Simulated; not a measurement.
# LaSiPt: further runs on the relaxed cell, part 3 of 4

This session takes LaSiPt and sets out to relax it again with other functionals.

DFT PBE, scalar-relativistic, plane waves, PAW. The steps go on from the part before. Steps at another level of theory say so in their titles or inputs.

## Step 4: The cell under LDA

Contents of input.yaml:

```yaml
crystal:
  lattice:
    - [-2.1408929066, 2.1408929066, 7.319954734]
    - [2.1408929066, -2.1408929066, 7.319954734]
    - [2.1408929066, 2.1408929066, -7.319954734]
  atoms:
    - { symbol: La, position: [0.3299667205, 0.3299667205, 0.0] }
    - { symbol: La, position: [0.0799667205, 0.5799667205, 0.5] }
    - { symbol: Si, position: [0.7495817096, 0.7495817096, 0.0] }
    - { symbol: Si, position: [0.4995817096, 0.9995817096, 0.5] }
    - { symbol: Pt, position: [0.9174505698, 0.9174505698, 0.0] }
    - { symbol: Pt, position: [0.6674505698, 0.1674505698, 0.5] }
basis:
  ecutwfc: 420
kpoints:
  mp_grid: { grid: [12, 12, 12] }
hamiltonian:
  xc: lda
scf:
  occupations: { method: gaussian, width: 0.1 }
output:
  forces: true
  stress: true
  eigenvalues: true
relax:
  adjacent_minimum: "off"
  f_tol: 0.005
  max_steps: 50
  cell: { stress_tol: 0.05 }
```

Started as:

```bash
$ dft run input.yaml --threads 4 --pin off --max-ram 10240MiB --backend cpu --events-out ev --progress --plain --runs-dir out
```

The log of the run:

```text
Warning: RAYON_NUM_THREADS=4 ignored (pool sized by the plan → 4); use --threads N
basis.fft_grid_basis auto: the FFT boxes are laid along the combinations [[1, 0, 1], [0, 1, 1], [0, 0, 1]] of the cell's own vectors, 4.282, 4.282 and 7.921 Å long. The dense box has 30×30×54 points. Along the cell's own vectors, as sized, it would have 54×54×54, 3.24 times as many. Of the 8 symmetry operations that the crystal satisfies within crystal.symmetry.tolerance (time reversal apart; of a slab, those that keep its plane) the dense box along the cell's own vectors carries 8, and the one as laid loses 6 of those. basis.fft_grid_basis: typed keeps the cell's own vectors: state it where this run's energies or levels are differenced outside the engine with another run's, or held beside a run that keeps those vectors.
Engine: dft, x86_64-unknown-linux-gnu
Pseudopotentials: kind: paw
Pseudopotential: La, paw, valence charge 11, recommended cutoff 420 eV (normal), La.paw
Pseudopotential: Si, paw, valence charge 4, recommended cutoff 420 eV (normal), Si.paw
Pseudopotential: Pt, paw, valence charge 18, recommended cutoff 420 eV (normal), Pt.paw
Functional definition: SPW92
  exchange = slater_x
  correlation = pw_c
Crystal: 6 atoms, lattice volume = 134.202 Å³
Basis set: ecut = 420 eV, 2593 PW (Γ), FFT grids on a1+a3, a2+a3, a3
Bands: 40, of which v1, the nominal top of the filled ones, is band 33 counted from 1 (32 counted from 0)
Symmetry: 8 space group operations
Space group: I41md (ITA 109), of the structure as read, at distance tolerance 5.1e-5 Å
k-points: 163 of 1728 (time reversal used)
Non-local potential: La, projectors of the file, l = 0: 3, l = 1: 2, l = 2: 2, l = 3: 3
Non-local potential: Si, projectors of the file, l = 0: 2, l = 1: 2, l = 2: 2
Non-local potential: Pt, projectors of the file, l = 0: 3, l = 1: 2, l = 2: 2, l = 3: 1
PAW form: soft (Blöchl's): semilocal exchange-correlation on the pseudo side does not see the compensation charge
PAW frozen core: La, regenerated for the run's functional, and the local potential with it (the file was generated under x = pbe(κ = 0.804, μ = 0.2195149727645171), c = pbe(β = 0.06672455060314922))
PAW frozen core: Si, regenerated for the run's functional, and the local potential with it (the file was generated under x = pbe(κ = 0.804, μ = 0.2195149727645171), c = pbe(β = 0.06672455060314922))
PAW frozen core: Pt, regenerated for the run's functional, and the local potential with it (the file was generated under x = pbe(κ = 0.804, μ = 0.2195149727645171), c = pbe(β = 0.06672455060314922))
PAW one-centre angular grid: La, 590 points (default); XC on 64 Gauss nodes
PAW one-centre angular grid: Si, 110 points (default); XC on 64 Gauss nodes
PAW one-centre angular grid: Pt, 590 points (default); XC on 64 Gauss nodes
Initial density: superposition of atomic densities (neutral atoms: chi_scale 0, normalization atom), corrected by the library's trained network
Initial wavefunctions: pseudopotential atomic-orbital guess
Functional: x = slater, c = lda
SCF iter   1: F=—  HF=-37866.333930 eV  |F-HF|=—  |Δ(HF+E_count)|=         —  Δρ=5.28e-3  dr2=2.35e-2  ethr=1.77e-3  ⟨swp⟩=6.9  Hψ=26891  notcnv=0
preconditioner: auto → Kerker (q_TF=auto, 2.424 Å⁻¹)  [metal: Δε(μ)=0.014 eV  Ē_g=8.309 eV  σ=0.100 eV  W_gap=0.08  n_scr=32 (ndim 8)  ℏωp=21.7 eV  f_vac=0.000  D(μ)=3.72/eV (n_scr^D=24)]
SCF iter   2: F=—  HF=-37866.330744 eV  |F-HF|=—  |Δ(HF+E_count)|=   3.19e-3  Δρ=2.79e-3  dr2=5.66e-3  ethr=3.55e-5  ⟨swp⟩=3.0  Hψ=14581  notcnv=0  defer=277
SCF iter   3: F=—  HF=-37866.329786 eV  |F-HF|=—  |Δ(HF+E_count)|=   9.58e-4  Δρ=8.74e-4  dr2=1.17e-3  ethr=8.57e-6  ⟨swp⟩=3.6  Hψ=12448  notcnv=0  defer=277
SCF iter   4: F=—  HF=-37866.329635 eV  |F-HF|=—  |Δ(HF+E_count)|=   1.51e-4  Δρ=2.40e-4  dr2=9.23e-5  ethr=1.78e-6  ⟨swp⟩=2.0  Hψ=8929  notcnv=0  defer=277
SCF iter   5: F=—  HF=-37866.329626 eV  |F-HF|=—  |Δ(HF+E_count)|=   8.56e-6  Δρ=6.33e-5  dr2=9.05e-6  ethr=1.40e-7  ⟨swp⟩=2.4  Hψ=10631  notcnv=0  defer=277
SCF iter   6: F=—  HF=-37866.329625 eV  |F-HF|=—  |Δ(HF+E_count)|=   1.96e-6  Δρ=1.59e-5  dr2=5.57e-7  ethr=1.37e-8  ⟨swp⟩=2.0  Hψ=9783  notcnv=0  defer=277
SCF iter   7: F=-37866.329624 eV  HF=-37866.329624 eV  |F-HF|=1.22e-8  |Δ(HF+E_count)|=   1.18e-7  Δρ=3.81e-6  dr2=2.98e-8  ethr=1.52e-10  ⟨swp⟩=15.9  Hψ=38716  notcnv=0
SCF 1 converged in 7 iterations: F = -37866.329624 eV  dr2 = 2.98e-8
relax step   1: F+E_penalty+E_count = -37866.32962439 eV  Δ(F+E_penalty+E_count) = +0.000e0 eV  max|allowed force component| = 2.898e-2 eV/Å  Δτ_max = 0.0000 Å  P = -6.241 GPa  Ω = 134.202 Å³  (7 SCF iters, dr2 threshold 1.00e-7 eV, accepted)
Crystal: 6 atoms, lattice volume = 121.560 Å³
Basis set: ecut = 420 eV, 2363 PW (Γ), FFT grids on a1+a3, a2+a3, a3
Initial density: handed on by an earlier stage of this run
Initial wavefunctions: those handed on with the density
iter 1 solved again at ethr=1.06e-3 eV; its pass at ethr=3.10e-3 eV (dr2=7.02e-1 eV) is discarded
SCF iter   1: F=—  HF=-37866.533298 eV  |F-HF|=—  |Δ(HF+E_count)|=         —  Δρ=1.72e-2  dr2=7.34e-1  ethr=1.06e-3  ⟨swp⟩=1.9  Hψ=39546  notcnv=0
preconditioner: auto → Kerker (q_TF=auto, 2.464 Å⁻¹)  [metal: Δε(μ)=0.025 eV  Ē_g=8.532 eV  σ=0.100 eV  W_gap=0.14  n_scr=32 (ndim 8)  ℏωp=22.8 eV  f_vac=0.000  D(μ)=3.32/eV (n_scr^D=24)]
SCF iter   2: F=—  HF=-37866.393189 eV  |F-HF|=—  |Δ(HF+E_count)|=   1.40e-1  Δρ=4.92e-3  dr2=2.33e-2  ethr=1.06e-3  ⟨swp⟩=3.8  Hψ=11231  notcnv=0  defer=1
SCF iter   3: F=—  HF=-37866.389433 eV  |F-HF|=—  |Δ(HF+E_count)|=   3.76e-3  Δρ=2.71e-3  dr2=8.18e-3  ethr=3.54e-5  ⟨swp⟩=1.9  Hψ=8851  notcnv=0  defer=21
SCF iter   4: F=—  HF=-37866.387148 eV  |F-HF|=—  |Δ(HF+E_count)|=   2.28e-3  Δρ=3.23e-4  dr2=2.11e-4  ethr=1.24e-5  ⟨swp⟩=2.0  Hψ=11388  notcnv=0  defer=21
SCF iter   5: F=—  HF=-37866.387102 eV  |F-HF|=—  |Δ(HF+E_count)|=   4.64e-5  Δρ=6.67e-5  dr2=1.10e-5  ethr=3.20e-7  ⟨swp⟩=2.2  Hψ=11483  notcnv=0  defer=21
SCF iter   6: F=—  HF=-37866.387098 eV  |F-HF|=—  |Δ(HF+E_count)|=   3.16e-6  Δρ=1.97e-5  dr2=7.94e-7  ethr=1.67e-8  ⟨swp⟩=2.2  Hψ=9647  notcnv=0  defer=21
SCF iter   7: F=-37866.387098 eV  HF=-37866.387098 eV  |F-HF|=6.29e-8  |Δ(HF+E_count)|=   1.56e-7  Δρ=6.25e-6  dr2=8.51e-8  ethr=9.09e-10  ⟨swp⟩=12.0  Hψ=34671  notcnv=0
SCF 2 converged in 7 iterations: F = -37866.387098 eV  dr2 = 8.51e-8
relax step   2: F+E_penalty+E_count = -37866.38709818 eV  Δ(F+E_penalty+E_count) = -5.747e-2 eV  max|allowed force component| = 6.388e-2 eV/Å  Δτ_max = 0.0074 Å  P = +5.762 GPa  Ω = 121.560 Å³  energy of the carried Pulay correction = +2.046e-3 eV  (7 SCF iters, dr2 threshold 6.00e-7 eV, accepted)
Crystal: 6 atoms, lattice volume = 127.391 Å³
Basis set: ecut = 420 eV, 2461 PW (Γ), FFT grids on a1+a3, a2+a3, a3
iter 1 solved again at ethr=2.45e-4 eV; its pass at ethr=3.10e-3 eV (dr2=1.62e-1 eV) is discarded
SCF iter   1: F=—  HF=-37866.515530 eV  |F-HF|=—  |Δ(HF+E_count)|=         —  Δρ=7.98e-3  dr2=1.70e-1  ethr=2.45e-4  ⟨swp⟩=1.0  Hψ=37941  notcnv=0
preconditioner: auto → Kerker (q_TF=auto, 2.445 Å⁻¹)  [metal: Δε(μ)=0.012 eV  Ē_g=8.605 eV  σ=0.100 eV  W_gap=0.07  n_scr=32 (ndim 8)  ℏωp=22.3 eV  f_vac=0.000  D(μ)=3.47/eV (n_scr^D=24)]
SCF iter   2: F=—  HF=-37866.481866 eV  |F-HF|=—  |Δ(HF+E_count)|=   3.37e-2  Δρ=2.47e-3  dr2=7.47e-3  ethr=2.45e-4  ⟨swp⟩=3.0  Hψ=10597  notcnv=0
SCF iter   3: F=—  HF=-37866.480492 eV  |F-HF|=—  |Δ(HF+E_count)|=   1.37e-3  Δρ=1.34e-3  dr2=2.38e-3  ethr=1.13e-5  ⟨swp⟩=2.2  Hψ=9214  notcnv=0
SCF iter   4: F=—  HF=-37866.479786 eV  |F-HF|=—  |Δ(HF+E_count)|=   7.06e-4  Δρ=1.69e-4  dr2=6.04e-5  ethr=3.61e-6  ⟨swp⟩=2.0  Hψ=11203  notcnv=0
SCF iter   5: F=—  HF=-37866.479780 eV  |F-HF|=—  |Δ(HF+E_count)|=   5.82e-6  Δρ=4.07e-5  dr2=3.61e-6  ethr=9.15e-8  ⟨swp⟩=2.5  Hψ=11149  notcnv=0
SCF iter   6: F=-37866.479779 eV  HF=-37866.479780 eV  |F-HF|=1.82e-7  |Δ(HF+E_count)|=   7.87e-7  Δρ=1.19e-5  dr2=3.29e-7  ethr=9.09e-10  ⟨swp⟩=11.2  Hψ=39065  notcnv=0
SCF 3 converged in 6 iterations: F = -37866.479779 eV  dr2 = 3.29e-7
relax step   3: F+E_penalty+E_count = -37866.47977950 eV  Δ(F+E_penalty+E_count) = -9.268e-2 eV  max|allowed force component| = 1.101e-2 eV/Å  Δτ_max = 0.0073 Å  P = -0.517 GPa  Ω = 127.391 Å³  energy of the carried Pulay correction = +1.078e-3 eV  (6 SCF iters, dr2 threshold 6.00e-7 eV, accepted)
Crystal: 6 atoms, lattice volume = 126.921 Å³
Basis set: ecut = 420 eV, 2453 PW (Γ), FFT grids on a1+a3, a2+a3, a3
iter 1 solved again at ethr=1.38e-6 eV; its pass at ethr=3.10e-3 eV (dr2=9.08e-4 eV) is discarded
SCF iter   1: F=—  HF=-37866.481021 eV  |F-HF|=—  |Δ(HF+E_count)|=         —  Δρ=6.77e-4  dr2=1.18e-3  ethr=1.38e-6  ⟨swp⟩=2.4  Hψ=37452  notcnv=0
preconditioner: auto → Kerker (q_TF=auto, 2.447 Å⁻¹)  [metal: Δε(μ)=0.009 eV  Ē_g=8.532 eV  σ=0.100 eV  W_gap=0.05  n_scr=32 (ndim 8)  ℏωp=22.4 eV  f_vac=0.000  D(μ)=3.51/eV (n_scr^D=24)]
SCF iter   2: F=—  HF=-37866.480799 eV  |F-HF|=—  |Δ(HF+E_count)|=   2.21e-4  Δρ=2.15e-4  dr2=4.28e-5  ethr=1.38e-6  ⟨swp⟩=2.0  Hψ=8973  notcnv=0
SCF iter   3: F=—  HF=-37866.480787 eV  |F-HF|=—  |Δ(HF+E_count)|=   1.28e-5  Δρ=1.11e-4  dr2=1.44e-5  ethr=6.49e-8  ⟨swp⟩=2.0  Hψ=8857  notcnv=0
SCF iter   4: F=-37866.480782 eV  HF=-37866.480782 eV  |F-HF|=1.92e-7  |Δ(HF+E_count)|=   4.30e-6  Δρ=1.44e-5  dr2=3.62e-7  ethr=9.09e-10  ⟨swp⟩=8.0  Hψ=38331  notcnv=0
SCF 4 converged in 4 iterations: F = -37866.480782 eV  dr2 = 3.62e-7
relax step   4: F+E_penalty+E_count = -37866.48078210 eV  Δ(F+E_penalty+E_count) = -1.003e-3 eV  max|allowed force component| = 4.909e-3 eV/Å  Δτ_max = 0.0011 Å  P = -0.047 GPa  Ω = 126.921 Å³  energy of the carried Pulay correction = +1.154e-3 eV  (4 SCF iters, dr2 threshold 6.00e-7 eV, accepted)
Crystal: 6 atoms, lattice volume = 126.886 Å³
iter 1 solved again at ethr=5.36e-8 eV; its pass at ethr=3.10e-3 eV (dr2=3.54e-5 eV) is discarded
SCF iter   1: F=—  HF=-37866.480838 eV  |F-HF|=—  |Δ(HF+E_count)|=         —  Δρ=1.69e-4  dr2=3.54e-5  ethr=5.36e-8  ⟨swp⟩=2.5  Hψ=37040  notcnv=0
preconditioner: auto → Kerker (q_TF=auto, 2.447 Å⁻¹)  [metal: Δε(μ)=0.011 eV  Ē_g=8.539 eV  σ=0.100 eV  W_gap=0.06  n_scr=32 (ndim 8)  ℏωp=22.4 eV  f_vac=0.000  D(μ)=3.52/eV (n_scr^D=24)]
SCF iter   2: F=—  HF=-37866.480835 eV  |F-HF|=—  |Δ(HF+E_count)|=   2.93e-6  Δρ=9.23e-5  dr2=9.83e-6  ethr=5.36e-8  ⟨swp⟩=2.4  Hψ=9064  notcnv=0
SCF iter   3: F=—  HF=-37866.480831 eV  |F-HF|=—  |Δ(HF+E_count)|=   4.40e-6  Δρ=3.10e-5  dr2=2.13e-6  ethr=1.49e-8  ⟨swp⟩=2.4  Hψ=11537  notcnv=0
SCF iter   4: F=—  HF=-37866.480830 eV  |F-HF|=—  |Δ(HF+E_count)|=   5.48e-7  Δρ=8.04e-6  dr2=1.15e-7  ethr=3.23e-9  ⟨swp⟩=2.2  Hψ=10084  notcnv=0
SCF iter   5: F=-37866.480830 eV  HF=-37866.480830 eV  |F-HF|=6.33e-10  |Δ(HF+E_count)|=   2.84e-8  Δρ=1.32e-6  dr2=2.42e-9  ethr=4.92e-11  ⟨swp⟩=7.7  Hψ=31915  notcnv=0
SCF 5 converged in 5 iterations: F = -37866.480830 eV  dr2 = 2.42e-9
relax step   5: F+E_penalty+E_count = -37866.48083028 eV  Δ(F+E_penalty+E_count) = -4.818e-5 eV  max|allowed force component| = 6.827e-4 eV/Å  Δτ_max = 0.0012 Å  P = +0.001 GPa  Ω = 126.886 Å³  energy of the carried Pulay correction = +1.160e-3 eV  (5 SCF iters, dr2 threshold 3.24e-8 eV, accepted)
Initial wavefunctions: pseudopotential atomic-orbital guess (no wavefunctions were taken with the density)
iter 1 solved again at ethr=3.94e-7 eV; its pass at ethr=3.10e-3 eV (dr2=2.60e-4 eV) is discarded
SCF iter   1: F=—  HF=-37866.479756 eV  |F-HF|=—  |Δ(HF+E_count)|=         —  Δρ=6.53e-5  dr2=7.92e-7  ethr=3.94e-7  ⟨swp⟩=3.8  Hψ=47088  notcnv=0
preconditioner: auto → Kerker (q_TF=auto, 2.447 Å⁻¹)  [metal: Δε(μ)=0.011 eV  Ē_g=8.540 eV  σ=0.100 eV  W_gap=0.06  n_scr=32 (ndim 8)  ℏωp=22.4 eV  f_vac=0.000  D(μ)=3.52/eV (n_scr^D=24)]
SCF iter   2: F=—  HF=-37866.479756 eV  |F-HF|=—  |Δ(HF+E_count)|=   4.93e-7  Δρ=3.35e-5  dr2=1.97e-7  ethr=1.20e-9  ⟨swp⟩=2.5  Hψ=11866  notcnv=0
SCF iter   3: F=—  HF=-37866.479756 eV  |F-HF|=—  |Δ(HF+E_count)|=   6.16e-8  Δρ=4.01e-6  dr2=1.27e-8  ethr=2.98e-10  ⟨swp⟩=2.6  Hψ=11561  notcnv=0
SCF iter   4: F=—  HF=-37866.479756 eV  |F-HF|=—  |Δ(HF+E_count)|=  8.73e-10  Δρ=6.05e-7  dr2=1.94e-10  ethr=1.92e-11  ⟨swp⟩=2.0  Hψ=11492  notcnv=0
SCF iter   5: F=-37866.479756 eV  HF=-37866.479756 eV  |F-HF|=2.91e-11  |Δ(HF+E_count)|=  3.64e-11  Δρ=1.13e-7  dr2=2.94e-11  ethr=1.00e-12  ⟨swp⟩=11.9  Hψ=33521  notcnv=0
SCF 6 converged in 5 iterations: F = -37866.479756 eV  dr2 = 2.94e-11
relax step   6: F+E_penalty+E_count = -37866.47975622 eV  Δ(F+E_penalty+E_count) = +1.074e-3 eV  max|allowed force component| = 6.716e-4 eV/Å  Δτ_max = 0.0000 Å  P = -0.002 GPa  Ω = 126.886 Å³  stress off target by 6.02e-3 GPa  SCF on the basis re-selected at this cell (its energy is not comparable with the rows above)  (5 SCF iters)
basis re-selected at this cell: Δ(F+E_penalty+E_count) = +1.074e-3 eV, ΔP = -0.003 GPa vs the last step (what re-selecting the basis moved, of the pressure what is left beyond the Pulay correction that the steps carried, after the strain that the cell walked since its last selection, with what the two solves' SCF thresholds leave and, on support functions, any second-order correction that the steps lacked; it is no measure of the basis error at this ecutwfc). This SCF's stress stands 6.02e-3 GPa from its target on what of the cell is left free (relax.cell.stress_tol is 5.00e-2 GPa) and its largest allowed force component is 6.72e-4 eV/Å (relax.f_tol is 5.00e-3 eV/Å): within both
SCF converged after 5 iterations
Free energy (F): -37866.479756 eV
Harris-Foulkes:  -37866.479756 eV  (|F-HF|=2.91e-11)
Internal energy: -37866.462152 eV  (E = F + TS)
E sigma→0 (E₀):  -37866.470954 eV
Entropy (-TS):   -0.017604 eV (-2.934 meV/atom)
Fermi energy:    13.918833 eV
--- Per-component energies (eV) ---
  E_band       = -562.147781
  E_kinetic    = 1752.499171
  E_local      = -5518.255335  (includes V_loc(G=0)·N_el)
  E_nonlocal   = 664.015814
  E_hartree    = 2137.638795
  E_xc         = -913.131674
  E_vxc        = -1002.325378  (∫ρ·V_xc dr)
  E_paw        = -29816.821039  (= ΣΔE_a)
  E_vpaw       = -733.360322  (= ΣTr[D̂ρ^β])
  E_aug_tail   = 0.000370  (compensation charges beyond the density's cutoff)
  E_ewald      = -6174.150086
  E_core_change = 1.741833  (= ΣΔE_core)
  E_smearing   = -0.017604  (= −TS)
  E_closure    = -0.000000  (closes the sum)
  Σ components = -37866.479756   (vs F -37866.479756, Δ=0.00e0)
--- Forces (eV/Å), atoms counted from 1 ---
  atom   1  La     0.00000000    -0.00000000     0.00041321
  atom   2  La    -0.00000000     0.00000000     0.00041321
  atom   3  Si    -0.00000000     0.00000000     0.00025625
  atom   4  Si     0.00000000     0.00000000     0.00025625
  atom   5  Pt     0.00000000     0.00000000    -0.00067261
  atom   6  Pt     0.00000000    -0.00000000    -0.00067261
  max |Σ_I F_I| component: 6.31e-6 eV/Å
--- Stress (GPa, compression-positive) ---
        0.000217       0.000000       0.000000
        0.000000       0.000217      -0.000000
        0.000000      -0.000000      -0.006018
  P = ⅓ Tr σ = -0.0019 GPa (-0.019 kbar)
--- Band table (eV; the first three rows and the last of 163) ---
  k-point 0: bands = ["-84.8761", "-84.8760", "-39.0703", "-39.0678", "-39.0617", "-39.0617", "-38.8942", "-38.8942", "-18.3369", "-18.2906", "-2.4886", "-1.9808", "-1.9808", "-1.9288", "-1.9288", "-1.8885", "4.2699", "6.0209", "8.5425", "8.7011", "9.3399", "9.3399", "9.8094", "9.9449", "10.2233", "10.3055", "10.3055", "10.5037", "10.9755", "13.4831", "13.4831", "14.0871", "14.2933", "14.2933", "14.5124", "14.6153", "16.0655", "16.0655", "16.1635", "16.2432"]
  k-point 1: bands = ["-84.8761", "-84.8760", "-39.0702", "-39.0679", "-39.0618", "-39.0618", "-38.8943", "-38.8943", "-18.3331", "-18.2889", "-2.4666", "-2.0170", "-2.0038", "-1.9693", "-1.9531", "-1.8821", "4.4271", "6.0229", "8.5990", "8.7482", "9.2519", "9.4050", "9.8444", "9.8828", "10.1333", "10.3438", "10.4689", "10.5410", "10.9294", "13.0080", "13.3788", "13.9522", "14.0067", "14.5491", "14.7538", "14.8116", "15.9618", "16.0546", "16.1573", "16.2271"]
  k-point 2: bands = ["-84.8761", "-84.8760", "-39.0701", "-39.0679", "-39.0620", "-39.0620", "-38.8945", "-38.8945", "-18.3228", "-18.2845", "-2.4083", "-2.1086", "-2.0634", "-2.0532", "-2.0144", "-1.8813", "4.8179", "6.0274", "8.6799", "8.8731", "9.0967", "9.6023", "9.8057", "9.9057", "10.1787", "10.3509", "10.4768", "10.6292", "11.0158", "12.4983", "12.7490", "13.4712", "13.9671", "14.5816", "15.0995", "15.3546", "15.7407", "16.0212", "16.0659", "16.1474"]
  k-point 162: bands = ["-84.8761", "-84.8761", "-39.0691", "-39.0691", "-39.0617", "-39.0617", "-38.8942", "-38.8942", "-18.3139", "-18.3139", "-2.2075", "-2.2075", "-2.0003", "-2.0003", "-1.9086", "-1.9086", "5.0605", "5.0605", "8.6080", "8.6080", "9.2487", "9.2487", "9.9820", "9.9820", "10.3583", "10.3583", "10.4243", "10.4243", "12.1953", "12.1953", "13.5111", "13.5111", "14.2779", "14.2779", "14.6820", "14.6820", "16.0796", "16.0796", "16.2473", "16.2473"]
--- Relaxed structure (5 steps of the walk, 5 accepted, 1 SCFs on fresh bases) ---
  F+E_penalty+E_count = -37866.47975622 eV   max|allowed force component| = 6.716e-4 eV/Å   (the final SCF, on the basis selected at the relaxed cell)
  cell:  # Å, volume = 126.8861 Å³
    - [-2.1016363559637057, 2.1016363559637057, 7.181894721929779]
    - [2.1016363559637057, -2.1016363559637057, 7.181894721929779]
    - [2.1016363559637057, 2.1016363559637057, -7.181894721929779]
  atoms:
    - { symbol: La, position: [0.32980812300389784, 0.32980812300389784, -6.068637381909139e-18] }
    - { symbol: La, position: [0.07980812300389795, 0.5798081230038978, 0.49999999999999994] }
    - { symbol: Si, position: [0.7496082991841305, 0.7496082991841305, -1.3536052040763819e-17] }
    - { symbol: Si, position: [0.4996082991841307, 0.9996082991841309, 0.5000000000000001] }
    - { symbol: Pt, position: [0.9175825777119709, 0.9175825777119709, -1.6503176680289377e-17] }
    - { symbol: Pt, position: [0.667582577711971, 0.16758257771197121, 0.4999999999999999] }
```

Run time: 2.9 min. Hardware: 4 threads of Intel Xeon at 2.70GHz, shared host; peak memory 0.97 GiB.

The steps of the relaxation:

| step | E - E(step 1) (eV/cell) | largest force component (eV/Å) | pressure (GPa) | volume (Å³) |
| --- | --- | --- | --- | --- |
| 1 | 0.0000 | 0.0290 | -6.24 | 134.20 |
| 2 | -0.0575 | 0.0639 | 5.76 | 121.56 |
| 3 | -0.1502 | 0.0110 | -0.52 | 127.39 |
| 4 | -0.1512 | 0.0049 | -0.05 | 126.92 |
| 5 | -0.1512 | 0.0007 | 0.00 | 126.89 |
| 6 | -0.1501 | 0.0007 | 0.00 | 126.89 |

Step 1 is the start. Step 6 repeats the geometry before it on a plane-wave basis chosen anew for that cell, so its energy need not be comparable with the rows above.

Lengths and angles in the start's conventional setting:

|  | before | after | change |
| --- | --- | --- | --- |
| a (Å) | 4.282 | 4.203 | -1.8 % |
| b (Å) | 4.282 | 4.203 | -1.8 % |
| c (Å) | 14.640 | 14.364 | -1.9 % |
| volume (Å³/atom) | 22.37 | 21.15 | -5.5 % |
| shortest distance (Å) | 2.455 | 2.409 | -1.9 % |
| space group (0.01 Å) | I4_1md | I4_1md | same |

The run keeps the 8 symmetry operations of the start, so it could not have lowered the symmetry.

[end of part 3 of 4]
